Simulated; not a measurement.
# CH8AlBOSi: single points with varied inputs, part 2 of 2

Gaussian basis; the settings change from run to run.

### 9 SVWN5/cc-pVDZ

Options: atoms shaken by 0.03 Å.

in.yaml

```yaml
crystal:
  periodic: [false, false, false]
  atoms:
    - {symbol: B, position_ang: [-0.472985, 1.394500, 1.115021]}
    - {symbol: Si, position_ang: [-1.779897, 1.061610, -0.191411]}
    - {symbol: Al, position_ang: [0.689812, -0.022703, -0.132394]}
    - {symbol: C, position_ang: [0.448495, -2.016970, -0.194202]}
    - {symbol: O, position_ang: [2.174839, 0.599781, -0.635087]}
    - {symbol: H, position_ang: [-0.061550, 0.403427, 1.808465]}
    - {symbol: H, position_ang: [0.104634, 2.361903, 1.193971]}
    - {symbol: H, position_ang: [-2.466605, -0.241262, -0.447954]}
    - {symbol: H, position_ang: [-2.209078, 2.048509, -1.211410]}
    - {symbol: H, position_ang: [0.229633, -2.280652, -1.231392]}
    - {symbol: H, position_ang: [1.339974, -2.447524, 0.207719]}
    - {symbol: H, position_ang: [-0.431784, -2.250398, 0.425209]}
    - {symbol: H, position_ang: [2.413996, 1.476139, -0.622484]}
basis:
  gaussian: {orbitals: cc-pVDZ}
hamiltonian: {xc: {name: SVWN5}}
output: {forces: true}
```

Started as:

```bash
$ dft run in.yaml --threads 4 --pin off --events-out ev --progress --plain --max-ram 10444MiB
```

Standard output:

```text
Functional definition: SVWN5
  name "SVWN5"
  cite "Dirac, Proc. Camb. Phil. Soc. 26, 376 (1930) doi:10.1017/S0305004100016108"
  cite "Slater, Phys. Rev. 81, 385 (1951) doi:10.1103/PhysRev.81.385"
  cite "Vosko, Wilk & Nusair, Can. J. Phys. 58, 1200 (1980) doi:10.1139/p80-159"
  exchange = slater_x
  correlation = vwn5_c
1424 factors; their error is unknown
mean field evaluation 1: about -18251.9126 eV, gradient 9.0e1 eV
mean field evaluation 2: about -18167.4621 eV, gradient 1.9e2 eV
mean field evaluation 4: about -18270.7846 eV, gradient 1.8e1 eV
mean field evaluation 8: about -18271.6493 eV, gradient 3.5e-1 eV
mean field evaluation 16: about -18271.5925 eV, gradient 8.9e-4 eV
mean field -18271.59247079 eV, -671.4686383713 hartree, gradient 1.1e-5 eV, S^2 0.000000; 0 other end points of the search recorded, 0 dependent functions left out
the calculation of the forces begins
reference -18271.59251530 eV, -671.4686400069 hartree; 27, 27 occupied and 91, 91 virtual orbitals, 1424 factors
Total energy: -18271.59251530 eV, -671.4686400069 hartree
Atom 0 at    -0.472985     1.394500     1.115021 Å, force    -1.027381    -2.631510    -0.091614 eV/Å
Atom 1 at    -1.779897     1.061610    -0.191411 Å, force     0.217051     0.080342     0.507317 eV/Å
Atom 2 at     0.689812    -0.022703    -0.132394 Å, force    -1.119258    -1.139016     0.274915 eV/Å
Atom 3 at     0.448495    -2.016970    -0.194202 Å, force    -0.978645     2.230080     0.052027 eV/Å
Atom 4 at     2.174839     0.599781    -0.635087 Å, force    -0.094806    -3.493765    -0.309509 eV/Å
Atom 5 at    -0.061550     0.403427     1.808465 Å, force    -0.189849     0.392557    -0.313139 eV/Å
Atom 6 at     0.104634     2.361903     1.193971 Å, force     1.152485     2.108146     0.153283 eV/Å
Atom 7 at    -2.466605    -0.241262    -0.447954 Å, force    -0.048424    -0.294226     0.001078 eV/Å
Atom 8 at    -2.209078     2.048509    -1.211410 Å, force    -0.071207     0.328552    -0.307332 eV/Å
Atom 9 at     0.229633    -2.280652    -1.231392 Å, force     0.106281    -0.380065    -0.520112 eV/Å
Atom 10 at     1.339974    -2.447524     0.207719 Å, force     1.149490    -0.871645     0.336201 eV/Å
Atom 11 at    -0.431784    -2.250398     0.425209 Å, force    -0.179017    -0.238264     0.188682 eV/Å
Atom 12 at     2.413996     1.476139    -0.622484 Å, force     1.083279     3.908814     0.028203 eV/Å
Dipole moment:    -0.109170     0.082830    -0.086450 e Å
```

Run time: 0.6 s. Hardware: 4 threads of Intel Xeon 6975P-C, shared host.

Largest force 4.056 eV/Å, dipole 0.78 D.

### 10 BLYP/STO-3G

Set apart from the defaults: density fitting with def2-universal-jkfit, high accuracy.

in.yaml

```yaml
crystal:
  periodic: [false, false, false]
  atoms:
    - {symbol: B, position_ang: [-0.472049, 1.352173, 1.085984]}
    - {symbol: Si, position_ang: [-1.796377, 1.070851, -0.184092]}
    - {symbol: Al, position_ang: [0.691872, -0.061526, -0.148663]}
    - {symbol: C, position_ang: [0.439635, -1.985022, -0.193458]}
    - {symbol: O, position_ang: [2.205091, 0.562459, -0.601044]}
    - {symbol: H, position_ang: [-0.078657, 0.420420, 1.776759]}
    - {symbol: H, position_ang: [0.117712, 2.389030, 1.149316]}
    - {symbol: H, position_ang: [-2.485056, -0.222273, -0.436725]}
    - {symbol: H, position_ang: [-2.180763, 2.075425, -1.205842]}
    - {symbol: H, position_ang: [0.297797, -2.330548, -1.222299]}
    - {symbol: H, position_ang: [1.317277, -2.504219, 0.202160]}
    - {symbol: H, position_ang: [-0.433985, -2.300205, 0.382457]}
    - {symbol: H, position_ang: [2.397905, 1.498534, -0.589752]}
basis:
  gaussian: {orbitals: STO-3G, fitting: {mean_field: def2-universal-jkfit}}
hamiltonian: {xc: {name: BLYP}}
accuracy: high
output: {forces: true}
```

The command is unchanged.

Standard output:

```text
Functional definition: BLYP
  name "BLYP"
  cite "Becke, Phys. Rev. A 38, 3098 (1988) doi:10.1103/PhysRevA.38.3098"
  cite "Lee, Yang & Parr, Phys. Rev. B 37, 785 (1988) doi:10.1103/PhysRevB.37.785"
  parameter beta = 0.0042
  parameter a = 0.04918
  parameter b = 0.132
  parameter c = 0.2533
  parameter d = 0.349
  exchange = b88_x(beta = beta)
  correlation = lyp_c(a = a, b = b, c = c, d = d)
627 factors; integrals over basis functions are off by at most 7.5e-3 eV
mean field evaluation 1: about -18135.1494 eV, gradient 3.9e1 eV
mean field evaluation 2: about -18069.1209 eV, gradient 1.6e2 eV
mean field evaluation 4: about -18140.1494 eV, gradient 1.3e1 eV
mean field evaluation 8: about -18140.7953 eV, gradient 2.8e-1 eV
mean field evaluation 16: about -18140.7956 eV, gradient 1.6e-6 eV
mean field -18140.79563248 eV, -666.6619432209 hartree, gradient 8.5e-8 eV, S^2 0.000000; 0 other end points of the search recorded, 0 dependent functions left out
the calculation of the forces begins
reference -18140.79568738 eV, -666.6619452382 hartree; 27, 27 occupied and 14, 14 virtual orbitals, 627 factors
Total energy: -18140.79568738 eV, -666.6619452382 hartree
Atom 0 at    -0.472049     1.352173     1.085984 Å, force     0.659691    -0.583962    -0.488985 eV/Å
Atom 1 at    -1.796377     1.070851    -0.184092 Å, force     0.373252    -0.233884     0.219651 eV/Å
Atom 2 at     0.691872    -0.061526    -0.148663 Å, force    -0.532837     0.980316    -0.172759 eV/Å
Atom 3 at     0.439635    -1.985022    -0.193458 Å, force     0.319661     0.899943    -0.132666 eV/Å
Atom 4 at     2.205091     0.562459    -0.601044 Å, force    -0.364299    -4.762014    -0.261921 eV/Å
Atom 5 at    -0.078657     0.420420     1.776759 Å, force    -0.615898     0.752295     0.139139 eV/Å
Atom 6 at     0.117712     2.389030     1.149316 Å, force    -0.354533    -0.568723     0.028636 eV/Å
Atom 7 at    -2.485056    -0.222273    -0.436725 Å, force     0.234159     0.579594     0.063295 eV/Å
Atom 8 at    -2.180763     2.075425    -1.205842 Å, force     0.207530    -0.479884     0.289405 eV/Å
Atom 9 at     0.297797    -2.330548    -1.222299 Å, force    -0.073140    -0.224275    -0.409209 eV/Å
Atom 10 at     1.317277    -2.504219     0.202160 Å, force     0.326822    -0.299439     0.187251 eV/Å
Atom 11 at    -0.433985    -2.300205     0.382457 Å, force    -0.335539    -0.133625     0.259444 eV/Å
Atom 12 at     2.397905     1.498534    -0.589752 Å, force     0.155131     4.073657     0.278719 eV/Å
Dipole moment:    -0.011782     0.056198    -0.310678 e Å
```

Run time: 0.85 s. Hardware: 4 threads of Intel Xeon 6975P-C, shared host.

Largest force 4.783 eV/Å, dipole 1.52 D.

### 11 All runs side by side

```
               level  charge  multiplicity               geometry  functions  energy (eV)    time
   CAM-B3LYP/cc-pVDZ       0             1                relaxed        118   -18363.968   1.9 s
    RPBE/aug-cc-pVTZ       0             1                relaxed        422   -18368.851     2 s
r2SCANh/x2c-TZVPPall      -1             2                relaxed        289   -18395.398    11 s
  r2SCANh/cc-pVTZ-DK       0             1  relaxed, point charge        270   -18395.074   4.2 s
  PBE-QIDH/6-31++G**       0             1                relaxed        151   -18347.884   5.5 s
      CCSD/def2-SVPD       0             1                relaxed        175   -18323.236   7.5 s
   B3LYP/aug-cc-pVDZ       0             1                relaxed        195   -18368.292   2.6 s
       SVWN5/cc-pVDZ       0             1                 shaken        118   -18271.593   0.6 s
         BLYP/STO-3G       0             1                relaxed         41   -18140.796  0.85 s
```

### 12 Results

The summary covers parts 1 to 2.

| quantity | value |
| --- | --- |
| runs | 9 |
| quickest | SVWN5/cc-pVDZ, 0.6 s |
| slowest | r2SCANh/x2c-TZVPPall, 11 s |
| spread of total energies, same state and geometry | 228.1 eV |
| dipole, same state and geometry | 1.18 to 1.52 D |

What this shows: Run time spans a factor of 18, from SVWN5/cc-pVDZ to r2SCANh/x2c-TZVPPall. The jobs differ in tasks and options as well as level. The totals spread over 228 eV; they can't be compared across methods or bases. At the PBE0-D4/def2-TZVP geometry and in the same state, runs without warnings or point charges leave forces up to 4.78 eV/Å (BLYP/STO-3G). At that geometry and state the dipole changes by 29 % between the lowest and highest value.
